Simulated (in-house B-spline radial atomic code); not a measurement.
# Bk⁷²⁺: excited configurations

Aim: the energies of several excited configurations of Bk⁷²⁺ above a reference configuration, each from its own self-consistent run.

Method: Dirac-Hartree-Fock, average of configuration, Fermi nucleus, basis-set limit. Code: in-house B-spline radial atomic code version 1.

### Step 1. The atom as given

```
element       : berkelium (Z = 97)
charge        : +72
electrons     : 25
configuration : [Ar] 3d7
Hamiltonian   : Dirac-Coulomb
nucleus       : Fermi, rms radius 5.815 fm
```

Outer shells as boxes (Hund's rule):

[Ar] 3d7
```
[Ar] core
3d [↑↓][↑↓][↑ ][↑ ][↑ ]
```

The boxes draw the filling by Hund's rule, which heavy ions in jj coupling don't follow; these runs average over all states of the configuration.

Settings of the run:

```ini
Z = 97
electrons = 25.0
configuration = [Ar] 3d7
hamiltonian = dirac
method = hf
spin_polarised = False
nucleus = fermi
rms_radius = 5.815319278795736
mass_number = 247
atomic_mass = 247.070305889
speed_of_light = 137.035999084
```

From the earlier run of the reference: total energy -26749.778646 hartree. Levels, eight at most:

| orbital | occupation | energy (eV) | <r> (bohr) |
| --- | --- | --- | --- |
| 2s1/2 | 2 | -30743.7 | 0.05179 |
| 2p1/2 | 2 | -29892.5 | 0.04164 |
| 2p3/2 | 4 | -24846.0 | 0.05239 |
| 3s1/2 | 2 | -11464.3 | 0.1317 |
| 3p1/2 | 2 | -11097.7 | 0.1230 |
| 3p3/2 | 4 | -9820.34 | 0.1402 |
| 3d3/2 | 2.8 | -9319.95 | 0.1198 |
| 3d5/2 | 4.2 | -9063.24 | 0.1249 |

### Step 2. [Ar] 3d6 4d1

The settings differ from step 1 so:

```diff
@@ -2,3 +2,3 @@
 electrons = 25.0
-configuration = [Ar] 3d7
+configuration = [Ar] 3d6 4d1
 hamiltonian = dirac
```

The program writes no log. Results of the run, from its result record (rounded, main fields):

```text
status: converged
iterations: 7
energy [hartree]: {"total": -26594.6719547, "kinetic": 34653.1552726, "nuclear": -64214.1149334, "coulomb": 3261.01000962, "exact_exchange": -294.722303498}
breit [hartree]: {"gaunt": 44.99369, "retardation": -4.411216, "frequency_dependence": -1.247477}
qed [hartree]: {"self_energy": 42.27524, "uehling": -11.5125, "wichmann_kroll": 0.6490698}
recoil [hartree]: 0.0365036
total_with_corrections [hartree]: -26523.8886466
orbitals [hartree, bohr; first row names the columns]:
  - ["name", "occ", "eps", "<r>"]
  - ["1s1/2", 2.0, -5074.8755, 0.012599]
  - ["2s1/2", 2.0, -1133.65, 0.051772]
  - ["2p1/2", 2.0, -1102.4338, 0.041619]
  - ["2p3/2", 4.0, -916.8719, 0.052354]
  - ["3s1/2", 2.0, -423.64351, 0.13135]
  - ["3p1/2", 2.0, -410.26213, 0.12263]
  - ["3p3/2", 4.0, -363.03523, 0.13976]
  - ["3d3/2", 2.4, -345.27594, 0.11933]
  - ["3d5/2", 3.6, -335.76101, 0.12435]
  - ["4d3/2", 0.4, -183.74085, 0.25685]
  - ["4d5/2", 0.6, -180.21279, 0.26299]
sum_r [bohr^k]: {"-1": 662.2239, "1": 2.482973, "2": 0.3722399}
energy_minus_base [hartree]: 155.106691
energy_minus_base_with_corrections [hartree]: 154.868131
```

Run time: 0.45 s. Hardware: 1 thread, shared host.

energy_minus_base is the energy less that of the reference run.

### Step 3. Configuration [Ar] 3d6 4s1

The settings differ from step 2 so:

```diff
@@ -2,3 +2,3 @@
 electrons = 25.0
-configuration = [Ar] 3d6 4d1
+configuration = [Ar] 3d6 4s1
 hamiltonian = dirac
```

From the record:

```text
status: converged
iterations: 7
energy [hartree]: {"total": -26627.2807781, "kinetic": 34744.4623984, "nuclear": -64338.9354938, "coulomb": 3262.50933519, "exact_exchange": -295.317017912}
breit [hartree]: {"gaunt": 45.1036, "retardation": -4.415947, "frequency_dependence": -1.242905}
qed [hartree]: {"self_energy": 42.52297, "uehling": -11.58257, "wichmann_kroll": 0.6527602}
recoil [hartree]: 0.03674889
total_with_corrections [hartree]: -26556.2061125
orbitals [hartree, bohr; first row names the columns]:
  - ["name", "occ", "eps", "<r>"]
  - ["1s1/2", 2.0, -5074.4855, 0.0126]
  - ["2s1/2", 2.0, -1133.7065, 0.051768]
  - ["2p1/2", 2.0, -1102.3544, 0.041622]
  - ["2p3/2", 4.0, -916.84701, 0.052356]
  - ["3s1/2", 2.0, -423.75697, 0.13131]
  - ["3p1/2", 2.0, -410.2618, 0.12261]
  - ["3p3/2", 4.0, -363.02937, 0.13975]
  - ["3d3/2", 2.4, -345.24642, 0.11936]
  - ["3d5/2", 3.6, -335.72998, 0.12437]
  - ["4s1/2", 1.0, -214.23317, 0.25562]
sum_r [bohr^k]: {"-1": 663.5122, "1": 2.478092, "2": 0.3682799}
energy_minus_base [hartree]: 122.497868
energy_minus_base_with_corrections [hartree]: 122.550665
```

Run time: 0.4 s. Hardware: 1 thread, shared host.

### Step 4. [Ne] 3s2 3p5 3d7 5g1

The settings differ from step 3 so:

```diff
@@ -2,3 +2,3 @@
 electrons = 25.0
-configuration = [Ar] 3d6 4s1
+configuration = [Ne] 3s2 3p5 3d7 5g1
 hamiltonian = dirac
```

From the record:

```text
status: converged
iterations: 7
energy [hartree]: {"total": -26480.6435763, "kinetic": 34473.3788964, "nuclear": -63890.4029025, "coulomb": 3226.71478745, "exact_exchange": -290.334357595}
breit [hartree]: {"gaunt": 44.42917, "retardation": -4.32982, "frequency_dependence": -1.212922}
qed [hartree]: {"self_energy": 42.16996, "uehling": -11.50084, "wichmann_kroll": 0.6481996}
recoil [hartree]: 0.03658333
total_with_corrections [hartree]: -26410.4032532
orbitals [hartree, bohr; first row names the columns]:
  - ["name", "occ", "eps", "<r>"]
  - ["1s1/2", 2.0, -5077.711, 0.012598]
  - ["2s1/2", 2.0, -1135.1289, 0.051753]
  - ["2p1/2", 2.0, -1104.0784, 0.041631]
  - ["2p3/2", 4.0, -918.29959, 0.052381]
  - ["3s1/2", 2.0, -424.23216, 0.1313]
  - ["3p1/2", 1.6667, -411.36683, 0.12252]
  - ["3p3/2", 3.3333, -364.12247, 0.13959]
  - ["3d3/2", 2.8, -346.00895, 0.1193]
  - ["3d5/2", 4.2, -336.49519, 0.12431]
  - ["5g7/2", 0.44444, -107.47858, 0.37059]
  - ["5g9/2", 0.55556, -107.1681, 0.37244]
sum_r [bohr^k]: {"-1": 658.8865, "1": 2.581308, "2": 0.4414194}
energy_minus_base [hartree]: 269.13507
energy_minus_base_with_corrections [hartree]: 268.353525
```

It took 0.65 s on 1 thread, shared host.

### Step 5. [Ar] 3d6 4p1

The settings differ from step 4 so:

```diff
@@ -2,3 +2,3 @@
 electrons = 25.0
-configuration = [Ne] 3s2 3p5 3d7 5g1
+configuration = [Ar] 3d6 4p1
 hamiltonian = dirac
```

From the record:

```text
status: converged
iterations: 7
energy [hartree]: {"total": -26610.2322657, "kinetic": 34691.2537794, "nuclear": -64266.845315, "coulomb": 3260.38702843, "exact_exchange": -295.027758472}
breit [hartree]: {"gaunt": 45.14622, "retardation": -4.430017, "frequency_dependence": -1.260171}
qed [hartree]: {"self_energy": 42.31345, "uehling": -11.51749, "wichmann_kroll": 0.6494305}
recoil [hartree]: 0.03654827
total_with_corrections [hartree]: -26539.2942938
orbitals [hartree, bohr; first row names the columns]:
  - ["name", "occ", "eps", "<r>"]
  - ["1s1/2", 2.0, -5074.5266, 0.0126]
  - ["2s1/2", 2.0, -1133.6964, 0.051775]
  - ["2p1/2", 2.0, -1102.4401, 0.041622]
  - ["2p3/2", 4.0, -916.93176, 0.052355]
  - ["3s1/2", 2.0, -423.73908, 0.13133]
  - ["3p1/2", 2.0, -410.38437, 0.1226]
  - ["3p3/2", 4.0, -363.14214, 0.13973]
  - ["3d3/2", 2.4, -345.34752, 0.11936]
  - ["3d5/2", 3.6, -335.82956, 0.12437]
  - ["4p1/2", 0.33333, -208.62844, 0.24923]
  - ["4p3/2", 0.66667, -191.46165, 0.27307]
sum_r [bohr^k]: {"-1": 662.7676, "1": 2.48751, "2": 0.3744741}
energy_minus_base [hartree]: 139.54638
energy_minus_base_with_corrections [hartree]: 139.462484
```

Wall time 0.43 s (1 thread, shared host).

### Step 6. Run with [Ne] 3s2 3p5 3d7 5p1

The settings differ from step 5 so:

```diff
@@ -2,3 +2,3 @@
 electrons = 25.0
-configuration = [Ar] 3d6 4p1
+configuration = [Ne] 3s2 3p5 3d7 5p1
 hamiltonian = dirac
```

From the record:

```text
status: converged
iterations: 7
energy [hartree]: {"total": -26495.0696042, "kinetic": 34501.1240285, "nuclear": -63931.0301793, "coulomb": 3225.62667842, "exact_exchange": -290.790131843}
breit [hartree]: {"gaunt": 44.57346, "retardation": -4.353771, "frequency_dependence": -1.219355}
qed [hartree]: {"self_energy": 42.18817, "uehling": -11.50258, "wichmann_kroll": 0.6483366}
recoil [hartree]: 0.03648261
total_with_corrections [hartree]: -26424.6988607
orbitals [hartree, bohr; first row names the columns]:
  - ["name", "occ", "eps", "<r>"]
  - ["1s1/2", 2.0, -5077.3761, 0.012598]
  - ["2s1/2", 2.0, -1135.0615, 0.051759]
  - ["2p1/2", 2.0, -1103.9653, 0.041636]
  - ["2p3/2", 4.0, -918.24469, 0.052388]
  - ["3s1/2", 2.0, -424.44235, 0.13133]
  - ["3p1/2", 1.6667, -411.56215, 0.12255]
  - ["3p3/2", 3.3333, -364.35499, 0.13962]
  - ["3d3/2", 2.8, -346.18285, 0.11935]
  - ["3d5/2", 4.2, -336.68211, 0.12436]
  - ["5p1/2", 0.33333, -127.25154, 0.41665]
  - ["5p3/2", 0.66667, -118.97438, 0.44672]
sum_r [bohr^k]: {"-1": 659.3054, "1": 2.647065, "2": 0.5059229}
energy_minus_base [hartree]: 254.709042
energy_minus_base_with_corrections [hartree]: 254.057917
```

It took 0.48 s on 1 thread, shared host.

### Step 7. All configurations in order

| net move | configuration | energy above the reference (eV) | with Breit, QED, recoil (eV) | largest <r> (bohr) |
| --- | --- | --- | --- | --- |
| 3d → 4s | [Ar] 3d6 4s1 | 3333.34 | 3334.77 | 0.256 |
| 3d → 4p | [Ar] 3d6 4p1 | 3797.25 | 3794.97 | 0.273 |
| 3d → 4d | [Ar] 3d6 4d1 | 4220.67 | 4214.18 | 0.263 |
| 3p → 5p | [Ne] 3s2 3p5 3d7 5p1 | 6930.99 | 6913.27 | 0.447 |
| 3p → 5g | [Ne] 3s2 3p5 3d7 5g1 | 7323.54 | 7302.27 | 0.372 |

Quantum defects of the promoted electron, δ = n − ζ/√(−2ε) with ζ = 73 and ε its orbital energy in hartree:

| promotion | δ |
| --- | --- |
| 3d → 4s | 0.473 |
| 3d → 4p | 0.324 |
| 3d → 4d | 0.170 |
| 3p → 5p | 0.322 |
| 3p → 5g | 0.017 |

What this shows: The lowest of them is 3d → 4s at 3333.34 eV and the highest 3p → 5g at 7323.54 eV. Of those tabulated, the defect is largest for 4s (0.47) and least for 5g (0.02); at this charge much of the defect is relativistic. Two partly filled shells share a symmetry and can mix in the average, which may lower the energy, for: 3d → 4d; 3p → 5p. These are averages over configurations, without correlation, not spectroscopic levels.
